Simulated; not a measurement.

The task: take a trial cell of TiSi to zero force and stress.

Program: an electronic-structure code. Level of theory: DFT PBE, scalar-relativistic, plane waves, PAW. These are calculated values, not measurements.

## Step 1: The starting structure

Symmetry: Cmmm, No. 65, orthorhombic system. Conventional cell: a = 3.632 Å, b = 4.235 Å, c = 3.804 Å, α = 90.00°, β = 90.00°, γ = 90.00°. Ti (site symmetry mmm) is surrounded by 8 Si at 2.63 to 2.85 Å and 4 Ti at 2.79 Å. Around Si (site symmetry mmm) lie 8 Ti at 2.63 to 2.85 Å.

As a file:

```
CELL_PARAMETERS angstrom
1.81618 -2.11762 0.00000
1.81618 2.11762 0.00000
0.00000 0.00000 3.80393
ATOMIC_POSITIONS crystal
Ti 0.50000 0.50000 0.00000
Si 0.00000 0.00000 0.50000
```

The start is a polymorph listed in a database, not an invented cell.

## Step 2: A first look at the guess

Input file input.yaml:

```yaml
crystal:
  lattice:
    - [1.81617796, -2.11762404, 0.0]
    - [1.81617796, 2.11762404, 0.0]
    - [0.0, 0.0, 3.8039341]
  atoms:
    - { symbol: Ti, position: [0.5, 0.5, 0.0] }
    - { symbol: Si, position: [0.0, 0.0, 0.5] }
basis:
  ecutwfc: 420
kpoints:
  mp_grid: { grid: [6, 6, 4] }
hamiltonian:
  xc: pbe
scf:
  occupations: { method: gaussian, width: 0.1 }
  lower_state_search: "off"
output:
  forces: true
  stress: true
  eigenvalues: true
```

Launch:

```bash
$ dft run input.yaml --threads 1 --pin off --max-ram 2560MiB --backend cpu --events-out ev --progress --plain --runs-dir out
```

Output:

```text
Warning: RAYON_NUM_THREADS=1 ignored (pool sized by the plan → 1); use --threads N
Engine: dft, x86_64-unknown-linux-gnu
Pseudopotentials: kind: paw
Pseudopotential: Ti, paw, valence charge 12, recommended cutoff 420 eV (normal), Ti.paw
Pseudopotential: Si, paw, valence charge 4, recommended cutoff 420 eV (normal), Si.paw
Functional definition: PBE
  parameter kappa = 0.804
  parameter beta = 0.06672455060314922
  exchange = pbe_x(kappa = kappa, mu = beta*pi^2/3)
  correlation = pbe_c(beta = beta)
Crystal: 2 atoms, lattice volume = 29.260 Å³
Basis set: ecut = 420 eV, 573 PW (Γ), exchange–correlation on 40×40×54 points (8 copies of the dense FFT grid, shifted against one another)
Bands: 12, of which v1, the nominal top of the filled ones, is band 8 counted from 1 (7 counted from 0)
Symmetry: 8 space group operations
Space group: Cmmm (ITA 65), of the structure as read, at distance tolerance 3.1e-5 Å
k-points: 39 of 144
Non-local potential: Ti, projectors of the file, l = 0: 3, l = 1: 2, l = 2: 3, l = 3: 1
Non-local potential: Si, projectors of the file, l = 0: 2, l = 1: 2, l = 2: 2
PAW form: soft (Blöchl's): semilocal exchange-correlation on the pseudo side does not see the compensation charge
PAW one-centre angular grid: Ti, 590 points (default); XC on 64 Gauss nodes
PAW one-centre angular grid: Si, 110 points (default); XC on 64 Gauss nodes
Initial density: superposition of atomic densities (neutral atoms: chi_scale 0, normalization atom), corrected by the library's trained network
Initial wavefunctions: pseudopotential atomic-orbital guess
Functional: x = pbe(κ = 0.804, μ = 0.2195149727645171), c = pbe(β = 0.06672455060314922)
SCF iter   1: F=—  HF=-3136.537991 eV  |F-HF|=—  |Δ(HF+E_count)|=         —  Δρ=3.67e-3  dr2=2.33e-3  ethr=1.77e-3  ⟨swp⟩=5.0  Hψ=2505  notcnv=0
preconditioner: auto → none  [metal: Δε(μ)=0.078 eV  Ē_g=6.199 eV  σ=0.100 eV  W_gap=0.40  n_scr=6 (ndim 8)  ℏωp=19.4 eV  f_vac=0.000  D(μ)=1.37/eV (n_scr^D=14)  sad-step TF]
SCF iter   2: F=—  HF=-3136.537495 eV  |F-HF|=—  |Δ(HF+E_count)|=   4.96e-4  Δρ=2.00e-3  dr2=8.02e-4  ethr=1.46e-5  ⟨swp⟩=1.3  Hψ=799  notcnv=0
SCF iter   3: F=—  HF=-3136.537447 eV  |F-HF|=—  |Δ(HF+E_count)|=   4.75e-5  Δρ=1.64e-4  dr2=7.10e-6  ethr=5.01e-6  ⟨swp⟩=1.5  Hψ=536  notcnv=0
SCF iter   4: F=—  HF=-3136.537402 eV  |F-HF|=—  |Δ(HF+E_count)|=   4.51e-5  Δρ=3.67e-5  dr2=4.70e-7  ethr=4.44e-8  ⟨swp⟩=2.1  Hψ=632  notcnv=0
iter 5 did not close the SCF: its close was put off for the readings that it lacked (scf_convergence_deferred on its scf_iter line)
SCF iter   5: F=-3136.537402 eV  HF=-3136.537402 eV  |F-HF|=9.02e-10  |Δ(HF+E_count)|=   1.36e-7  Δρ=6.97e-6  dr2=9.27e-9  ethr=2.94e-9  ⟨swp⟩=2.0  Hψ=621  notcnv=0
SCF iter   6: F=-3136.537402 eV  HF=-3136.537402 eV  |F-HF|=2.14e-10  |Δ(HF+E_count)|=   3.54e-9  Δρ=1.48e-6  dr2=1.87e-10  ethr=5.80e-11  ⟨swp⟩=1.8  Hψ=1464  notcnv=0
SCF 1 converged in 6 iterations: F = -3136.537402 eV  dr2 = 1.87e-10
SCF converged after 6 iterations
Free energy (F): -3136.537402 eV
Harris-Foulkes:  -3136.537402 eV  (|F-HF|=2.14e-10)
Internal energy: -3136.530614 eV  (E = F + TS)
E sigma→0 (E₀):  -3136.534008 eV
Entropy (-TS):   -0.006789 eV (-3.394 meV/atom)
Fermi energy:    13.316148 eV
--- Per-component energies (eV) ---
  E_band       = -128.182840
  E_kinetic    = 316.755441
  E_local      = -959.110517  (includes V_loc(G=0)·N_el)
  E_nonlocal   = 33.905852
  E_hartree    = 412.954936
  E_xc         = -154.709180
  E_vxc        = -171.499538  (∫ρ·V_xc dr)
  E_paw        = -1560.789847  (= ΣΔE_a)
  E_vpaw       = -174.144141  (= ΣTr[D̂ρ^β])
  E_aug_tail   = 0.000146  (compensation charges beyond the density's cutoff)
  E_ewald      = -1225.537445
  E_smearing   = -0.006789  (= −TS)
  E_closure    = -0.000000  (closes the sum)
  Σ components = -3136.537402   (vs F -3136.537402, Δ=0.00e0)
--- Forces (eV/Å), atoms counted from 1 ---
  atom   1  Ti     0.00000000     0.00000000     0.00000000
  atom   2  Si    -0.00000000     0.00000000     0.00000000
  max |Σ_I F_I| component: 1.97e-31 eV/Å
--- Stress (GPa, compression-positive) ---
        0.387786       0.000000       0.000000
        0.000000      -0.554489       0.000000
        0.000000       0.000000       0.061096
  P = ⅓ Tr σ = -0.0352 GPa (-0.352 kbar)
--- Band table (eV; the first three rows and the last of 39) ---
  k-point 0: bands = ["-43.2684", "-19.6814", "-19.2740", "-19.1743", "1.6346", "10.9913", "11.6871", "12.2607", "15.0641", "15.7414", "16.3123", "18.5222"]
  k-point 1: bands = ["-43.2675", "-19.7029", "-19.2731", "-19.1735", "2.1864", "8.5510", "12.4048", "13.2756", "14.4366", "15.3738", "16.3518", "19.9644"]
  k-point 2: bands = ["-43.2666", "-19.7243", "-19.2721", "-19.1728", "2.9817", "6.8917", "12.5617", "13.9762", "14.0019", "15.0857", "16.3946", "20.2995"]
  k-point 38: bands = ["-43.1326", "-19.7252", "-19.6461", "-19.5752", "8.5255", "9.5731", "10.0038", "10.2132", "15.5406", "15.9570", "16.0219", "17.4601"]
```

Wall time 1.8 s (1 thread of AMD EPYC (Zen 3), shared host); peak memory 0.31 GiB.

Read-out: pressure 0.0 GPa, largest force 0.00 eV/Å, gap on this mesh none (metal). The relaxation goes to the converged mesh at once.

## Step 3: Spin check on a coarse mesh

input.yaml, as its differences from that of step 2:

```diff
@@ -6,3 +6,3 @@
   atoms:
-    - { symbol: Ti, position: [0.5, 0.5, 0.0] }
+    - { symbol: Ti, position: [0.5, 0.5, 0.0], spin: 1.0 }
     - { symbol: Si, position: [0.0, 0.0, 0.5] }
@@ -21 +21,4 @@
   eigenvalues: true
+  populations: true
+magnetization:
+  spin_polarized: true
```

Launch:

```bash
$ dft run input.yaml --threads 1 --pin off --max-ram 2560MiB --backend cpu --events-out ev --progress --plain --runs-dir out
```

Output:

```text
[... 51 lines left out ...]
SCF 1 converged in 17 iterations: F = -3136.537402 eV  dr2 = 3.15e-14
SCF converged after 17 iterations
Magnetization: -0.0000 μB (8.0000 up, 8.0000 down)
Absolute magnetization: 0.0000 μB (∫|ρ↑−ρ↓|, with the PAW one-centre terms)
Spin contamination: 0.0000 ħ² per cell (⟨S²⟩ above its minimum at these occupations)
Per-site moments (μB) at R_I (Å): [(-2.022563118270002e-7, 1.0848029310075589), (-4.977572892053131e-9, 1.0848029310075589)]
Free energy (F): -3136.537402 eV
Harris-Foulkes:  -3136.537402 eV  (|F-HF|=1.82e-12)
Internal energy: -3136.530614 eV  (E = F + TS)
E sigma→0 (E₀):  -3136.534008 eV
Entropy (-TS):   -0.006789 eV (-3.394 meV/atom)
Fermi energy:    13.316147 eV
--- Per-component energies (eV) ---
  E_band       = -128.182862
  E_kinetic    = 316.755452
  E_local      = -959.110612  (includes V_loc(G=0)·N_el)
  E_nonlocal   = 33.905860
  E_hartree    = 412.955021
  E_xc         = -154.709177
  E_vxc        = -171.499534  (∫ρ·V_xc dr)
  E_paw        = -1560.789859  (= ΣΔE_a)
  E_vpaw       = -174.144217  (= ΣTr[D̂ρ^β])
  E_aug_tail   = 0.000146  (compensation charges beyond the density's cutoff)
  E_ewald      = -1225.537445
  E_smearing   = -0.006789  (= −TS)
  E_closure    = 0.000000  (closes the sum)
  Σ components = -3136.537402   (vs F -3136.537402, Δ=0.00e0)
--- Forces (eV/Å), atoms counted from 1 ---
  atom   1  Ti     0.00000000     0.00000000     0.00000000
  atom   2  Si     0.00000000     0.00000000     0.00000000
  max |Σ_I F_I| component: 0.00e0 eV/Å
--- Stress (GPa, compression-positive) ---
        0.387781       0.000000       0.000000
        0.000000      -0.554520       0.000000
        0.000000       0.000000       0.061094
  P = ⅓ Tr σ = -0.0352 GPa (-0.352 kbar)
--- Band table (eV; the first three rows and the last of 78) ---
  k-point 0 ↑: bands = ["-43.2684", "-19.6814", "-19.2740", "-19.1743", "1.6346", "10.9913", "11.6871", "12.2607", "15.0641", "15.7414", "16.3123", "18.5223", "19.3202"]
  k-point 1 ↑: bands = ["-43.2675", "-19.7029", "-19.2731", "-19.1735", "2.1864", "8.5510", "12.4048", "13.2756", "14.4366", "15.3738", "16.3518", "19.9644", "20.2262"]
  k-point 2 ↑: bands = ["-43.2666", "-19.7243", "-19.2722", "-19.1728", "2.9817", "6.8917", "12.5617", "13.9762", "14.0019", "15.0857", "16.3946", "20.2995", "21.3625"]
  k-point 38 ↓: bands = ["-43.1326", "-19.7252", "-19.6461", "-19.5752", "8.5255", "9.5731", "10.0038", "10.2132", "15.5406", "15.9570", "16.0219", "17.4601", "17.5506"]
--- Löwdin populations: 2 sites ---
  site symbol       q [e]    m [muB]
     0     Ti     11.6076    -0.0000
     1     Si      4.2604     0.0000
  spilling = 0.008250 (of n_electrons = 16.000000)
```

It took 8.2 s on 1 thread of AMD EPYC (Zen 3), shared host; peak memory 0.32 GiB.

By site:

| atom | Löwdin electrons |
| --- | --- |
| Ti1 | 11.61 |
| Si2 | 4.26 |

The same cell is solved with trial moments on Ti. The largest site moment that stays is 0.00 μB and the cell's total 0.00 μB. The workflow keeps spin only above 0.25 μB on a site, so the next run goes without spin.

(Part 1 of 2 ends here.)
